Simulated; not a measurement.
# CaGaSnH: response to strain, part 2 of 2

Aim: deform CaGaSnH (equal xx and yy strain of +1 %) and compute stress, forces and field gradients with LAPW, PAW and all-electron datasets made for the crystal.

DFT LDA; a database cell (COD). «Crystal datasets» are all-electron PAW datasets made for this crystal.

## (5) All-electron PAW on datasets made for the crystal

Contents of input.yaml:

```yaml
crystal:
  lattice:
    - [4.4290499879, 0.0, 0.0]
    - [-2.2145249939, 3.8356698042, 0.0]
    - [0.0, 0.0, 4.9679]
  atoms:
    - { symbol: Ca, position: [0.3333333333, 0.6666666667, 0.0] }
    - { symbol: Ga, position: [0.0, 0.0, 0.6164] }
    - { symbol: Sn, position: [0.6666666667, 0.3333333333, 0.4465] }
    - { symbol: H, position: [0.0, 0.0, 0.964] }
kpoints:
  mp_grid: { grid: [8, 8, 6] }
scf:
  occupations: { method: fermi_dirac, width: 0.02 }
hamiltonian:
  xc: lda
  pseudopotentials: { kind: all_electron, datasets: crystal }
output:
  forces: true
  stress: true
  eigenvalues: true
  efg: { contact_densities: true }
```

Run with:

```
$ dft run input.yaml --threads 1 --pin off --max-ram 4096MiB --backend cpu --events-out ev --progress --plain --runs-dir out
```

Standard output:

```text
hamiltonian.pseudopotentials.datasets: crystal makes datasets for this crystal and solves the spheres of its atoms anew in each pass: cutoff 360.0 eV, the density's 1440.0 eV; for an error of 0.50 meV an atom under PBE, 2.0 meV for the cell; an energy difference from a run of another recipe may be off by several times the error for the cell, under r2SCAN by more, where some 0.1 meV an atom stays at smaller errors; H in spheres of 0.598 Å, 1 of its electrons in bands; Ca in spheres of 1.376 Å, 10 of its electrons in bands; Ga in spheres of 1.122 Å, 13 of its electrons in bands; Sn in spheres of 1.376 Å, 14 of its electrons in bands
Sn: output.efg is read without spin–orbit coupling, which moves field gradients at and beside such atoms by some per cent and up to a factor of two; PAW files take it under magnetization.noncollinear and magnetization.spin_orbit
Engine: dft
Pseudopotentials: kind: all_electron
Pseudopotential: Ca, paw, valence charge 10, recommended cutoff 360 eV (normal), Koelling and Harmon's equation, gaussian nucleus
Pseudopotential: Ga, paw, valence charge 13, recommended cutoff 360 eV (normal), Koelling and Harmon's equation, gaussian nucleus
Pseudopotential: Sn, paw, valence charge 14, recommended cutoff 360 eV (normal), Koelling and Harmon's equation, gaussian nucleus
Pseudopotential: H, paw, valence charge 1, recommended cutoff 360 eV (normal), Koelling and Harmon's equation, gaussian nucleus
Functional definition: SPW92
  exchange = slater_x
  correlation = pw_c
Crystal: 4 atoms, lattice volume = 84.397 Å³
Basis set: ecut = 360 eV, 1299 PW (Γ)
Bands: 23, of which v1, the nominal top of the filled ones, is band 19 counted from 1 (18 counted from 0)
Symmetry: 6 space group operations
Space group: P3m1 (ITA 156), of the structure as read, at distance tolerance 4.4e-5 Å
k-points: 50 of 384 (time reversal used)
Non-local potential: Ca, projectors of the file, l = 0: 2, l = 1: 2, l = 2: 2
Non-local potential: Ga, projectors of the file, l = 0: 1, l = 1: 1, l = 2: 2
Non-local potential: Sn, projectors of the file, l = 0: 1, l = 1: 1, l = 2: 2
Non-local potential: H, projectors of the file, l = 0: 1, l = 1: 1
PAW form: soft (Blöchl's): semilocal exchange-correlation on the pseudo side does not see the compensation charge
PAW one-centre angular grid: Ca, 110 points (default); XC on its mesh's 1969 points in the sphere
PAW one-centre angular grid: Ga, 590 points (default); XC on its mesh's 1849 points in the sphere
PAW one-centre angular grid: Sn, 590 points (default); XC on its mesh's 1863 points in the sphere
PAW one-centre angular grid: H, 110 points (default); XC on its mesh's 1987 points in the sphere
Initial density: superposition of atomic densities (neutral atoms: chi_scale 0, normalization atom)
Initial wavefunctions: pseudopotential atomic-orbital guess
Functional: x = slater, c = lda
iter 1 solved again at ethr=2.55e-3 eV; its pass at ethr=1.00e-1 eV (dr2=9.71e-1 eV) is discarded
SCF iter   1: F=—  HF=-239256.805138 eV  |F-HF|=—  |Δ(HF+E_count)|=         —  Δρ=3.32e-2  dr2=9.83e-1  ethr=2.55e-3  ⟨swp⟩=5.0  Hψ=6047  notcnv=0
preconditioner: auto → Resta (q_TF=auto, 2.389 Å⁻¹)  ε∞=3.0  [insulator: Δε(μ)=0.344 eV  Ē_g=16.988 eV  σ=0.020 eV  W_gap=1.00  n_scr=20 (ndim 8)  ℏωp=24.3 eV  f_vac=0.000  D(μ)=0.00/eV (n_scr^D=0)  ε∞_Penn≈3.0]
SCF iter   2: F=—  HF=-239256.529140 eV  |F-HF|=—  |Δ(HF+E_count)|=   2.76e-1  Δρ=1.61e-2  dr2=2.43e-1  ethr=2.55e-3  ⟨swp⟩=3.5  Hψ=2594  notcnv=0  defer=4
iter 3 solved again at ethr=1.49e-5 eV; its pass at ethr=6.40e-4 eV (dr2=5.67e-3 eV) is discarded
SCF iter   3: F=—  HF=-239256.459451 eV  |F-HF|=—  |Δ(HF+E_count)|=   6.97e-2  Δρ=2.84e-3  dr2=5.79e-3  ethr=1.49e-5  ⟨swp⟩=4.1  Hψ=5811  notcnv=0  defer=49
SCF iter   4: F=—  HF=-239256.459321 eV  |F-HF|=—  |Δ(HF+E_count)|=   1.30e-4  Δρ=1.22e-3  dr2=1.00e-3  ethr=1.49e-5  ⟨swp⟩=3.6  Hψ=2737  notcnv=0  defer=16
SCF iter   5: F=—  HF=-239256.459301 eV  |F-HF|=—  |Δ(HF+E_count)|=   2.02e-5  Δρ=5.43e-4  dr2=2.34e-4  ethr=2.64e-6  ⟨swp⟩=3.2  Hψ=2996  notcnv=0  defer=8
SCF iter   6: F=—  HF=-239256.459295 eV  |F-HF|=—  |Δ(HF+E_count)|=   6.21e-6  Δρ=1.18e-4  dr2=1.17e-5  ethr=6.16e-7  ⟨swp⟩=3.1  Hψ=2387  notcnv=0  defer=5
SCF iter   7: F=—  HF=-239256.459300 eV  |F-HF|=—  |Δ(HF+E_count)|=   4.60e-6  Δρ=4.15e-5  dr2=1.82e-6  ethr=3.08e-8  ⟨swp⟩=3.2  Hψ=2374  notcnv=0  defer=4
SCF iter   8: F=—  HF=-239256.459300 eV  |F-HF|=—  |Δ(HF+E_count)|=   4.77e-7  Δρ=1.07e-5  dr2=1.31e-7  ethr=4.80e-9  ⟨swp⟩=3.5  Hψ=2401  notcnv=0  defer=3
SCF iter   9: F=-239256.459300 eV  HF=-239256.459300 eV  |F-HF|=2.36e-9  |Δ(HF+E_count)|=   1.16e-8  Δρ=3.06e-6  dr2=1.14e-8  ethr=3.45e-10  ⟨swp⟩=3.2  Hψ=2535  notcnv=0  defer=2
SCF 1 converged in 9 iterations: F = -239256.459299 eV  dr2 = 1.14e-8
  Residual-converged pass: ⟨swp⟩=3.5  Hψ=2653  notcnv=0  max |occ|·‖R‖ = 6.7e-6 eV (tolerance 6.7e-6 eV)  dr2=1.13e-8  dr2_onsite=4.73e-9  max |Δocc| = 1.2e-10
SCF converged after 9 iterations
Free energy (F): -239256.459299 eV
Harris-Foulkes:  -239256.459299 eV  (|F-HF|=2.36e-9)
Internal energy: -239256.459255 eV  (E = F + TS)
E sigma→0 (E₀):  -239256.459277 eV
Entropy (-TS):   -0.000045 eV (-0.011 meV/atom)
Past the cutoff: the bands carry plane waves up to 1.75 times it, of which those up to 1.5 times it add -0.000203 eV an atom, each by itself; the spheres take 0.000318 eV an atom off the energy for waves past 1.75 times it
By the cutoff:   a pressure is off by up to 0.007 GPa (1.2 times the spheres' own share and the shells' term, over an atom's volume, and 0.004 GPa: a bound that held against runs at twice the plane waves)
Past the cutoffs: a stress includes 0.0018 GPa for waves and charges beyond them, in addition to the slope of what the spheres take
In the spheres:  the bands' charges fall short by 1.4e-6 e at most (sound up to 1e-3)
Fermi energy:    9.722662 eV
--- Per-component energies (eV) ---
  The terms above E_closure are by the made datasets' own strengths, without shells solved beside the bands.
--- Forces (eV/Å), atoms counted from 1 ---
  atom   1  Ca    -0.00000000     0.00000000    -0.05193443
  atom   2  Ga    -0.00000000    -0.00000000    -0.02348620
  atom   3  Sn     0.00000000     0.00000000     0.13679032
  atom   4  H      0.00000000    -0.00000000    -0.06136687
  max |Σ_I F_I| component: 2.82e-6 eV/Å
--- Stress (GPa, compression-positive) ---
       -5.536597       0.000000      -0.000000
       -0.000000      -5.536597      -0.000000
       -0.000000      -0.000000      -3.934674
  P = ⅓ Tr σ = -5.0026 GPa (-50.026 kbar)
--- PAW observables at the nuclei: V_zz in 10²¹ V/m², potentials from the cell's mean, atoms counted from 1 ---
  atom   1  Ca V_zz =    +0.853529   η = 0.0000   by run symmetry: allowed
            electrostatic potential = -2210.929550 V   contact ρ = 41011.024970 e/Å³
  atom   2  Ga V_zz =    +2.305488   η = 0.0000   by run symmetry: allowed
            electrostatic potential = -4127.460191 V   contact ρ = 186541.579439 e/Å³
  atom   3  Sn V_zz =    -8.486755   η = 0.0000   by run symmetry: allowed
            electrostatic potential = -8166.662249 V   contact ρ = 1231326.531665 e/Å³
  atom   4  H  V_zz =    +0.408980   η = 0.0000   by run symmetry: allowed
            electrostatic potential = -42.275139 V   contact ρ = 2.532206 e/Å³
--- Band table (eV; the first three rows and the last of 50) ---
  k-point 0: bands = ["-31.9358", "-13.2116", "-13.1459", "-13.1459", "-11.5121", "-11.5121", "-11.4479", "-11.4479", "-11.4389", "-5.6249", "-5.5663", "-5.5663", "-5.5311", "-5.5311", "-0.5127", "4.7048", "7.3380", "8.9035", "8.9035", "10.3580", "12.1375"]
  k-point 1: bands = ["-31.9358", "-13.2138", "-13.1459", "-13.1459", "-11.5123", "-11.5123", "-11.4477", "-11.4477", "-11.4384", "-5.6234", "-5.5665", "-5.5665", "-5.5311", "-5.5311", "-0.4002", "4.1367", "7.8589", "9.0306", "9.0306", "10.5244", "11.5600"]
  k-point 2: bands = ["-31.9357", "-13.2181", "-13.1458", "-13.1458", "-11.5126", "-11.5126", "-11.4474", "-11.4474", "-11.4372", "-5.6203", "-5.5668", "-5.5668", "-5.5313", "-5.5313", "-0.1297", "3.2516", "8.7196", "9.3690", "9.3690", "10.5292", "10.9701"]
  k-point 49: bands = ["-31.9336", "-13.2144", "-13.1776", "-13.1649", "-11.5109", "-11.5059", "-11.4495", "-11.4459", "-11.4292", "-5.6023", "-5.5813", "-5.5602", "-5.5348", "-5.5268", "2.0345", "2.6448", "5.0351", "6.5140", "7.5111", "10.5430", "12.1507"]
```

It took 44 s on 1 thread of Arm Neoverse V1, shared host; peak memory 0.91 GiB.

This run gives: pressure -5.00 GPa; gap on the k mesh 0.18 eV; largest force 0.137 eV/Å; Vzz Ca1 0.85 (η = 0.00), Ga2 2.31 (η = 0.00), Sn3 -8.49 (η = 0.00), H4 0.41 (η = 0.00) (10²¹ V/m²).

## (6) Stress and forces compared

Stress (GPa, compression positive):

```tsv
method	xx	yy	zz	yz	xz	xy
LAPW	-5.54	-5.54	-3.93	0.00	0.00	0.00
PAW	-5.54	-5.54	-3.94	0.00	0.00	0.00
crystal datasets	-5.54	-5.54	-3.93	0.00	0.00	0.00
```

Forces (eV/Å):

```tsv
atom	LAPW x	LAPW y	LAPW z	PAW x	PAW y	PAW z	crystal datasets x	crystal datasets y	crystal datasets z
Ca1	0.000	0.000	-0.052	0.000	0.000	-0.051	0.000	0.000	-0.052
Ga2	0.000	0.000	-0.023	0.000	0.000	-0.023	0.000	0.000	-0.023
Sn3	0.000	0.000	0.137	0.000	0.000	0.137	0.000	0.000	0.137
H4	0.000	0.000	-0.062	0.000	0.000	-0.063	0.000	0.000	-0.061
```

```
          method  pressure (GPa)  gap on the k mesh (eV)  largest force (eV/Å)  Vzz Ca1 (10²¹ V/m²)  Vzz Ga2 (10²¹ V/m²)  Vzz Sn3 (10²¹ V/m²)  SCF cycles, by the record's count
            LAPW           -5.00                    0.18                 0.137                    –                    –                    –                                  9
             PAW           -5.01                    0.18                 0.137                 0.84                 2.29                -8.53                                  7
crystal datasets           -5.00                    0.18                 0.137                 0.85                 2.31                -8.49                                  9
```

## (7) Results

What follows sums up all 2 parts.

| quantity | value |
| --- | --- |
| pressure | LAPW -5.00, PAW -5.01, crystal datasets -5.00 GPa |
| largest shear or deviatoric stress (LAPW) | 1.07 GPa |

**Reading.** The largest part of the stress beyond the pressure is 1.07 GPa in size, in the zz component; the atoms are carried along and not relaxed. No run of the undeformed cell stands beside it, so pressure and stress hold what the given cell had before the change, as far as its symmetry allows. PAW: stress within 0.01 GPa of LAPW, forces within 2 meV/Å. Crystal datasets: stress within 0.01 GPa of LAPW, forces within 1 meV/Å.
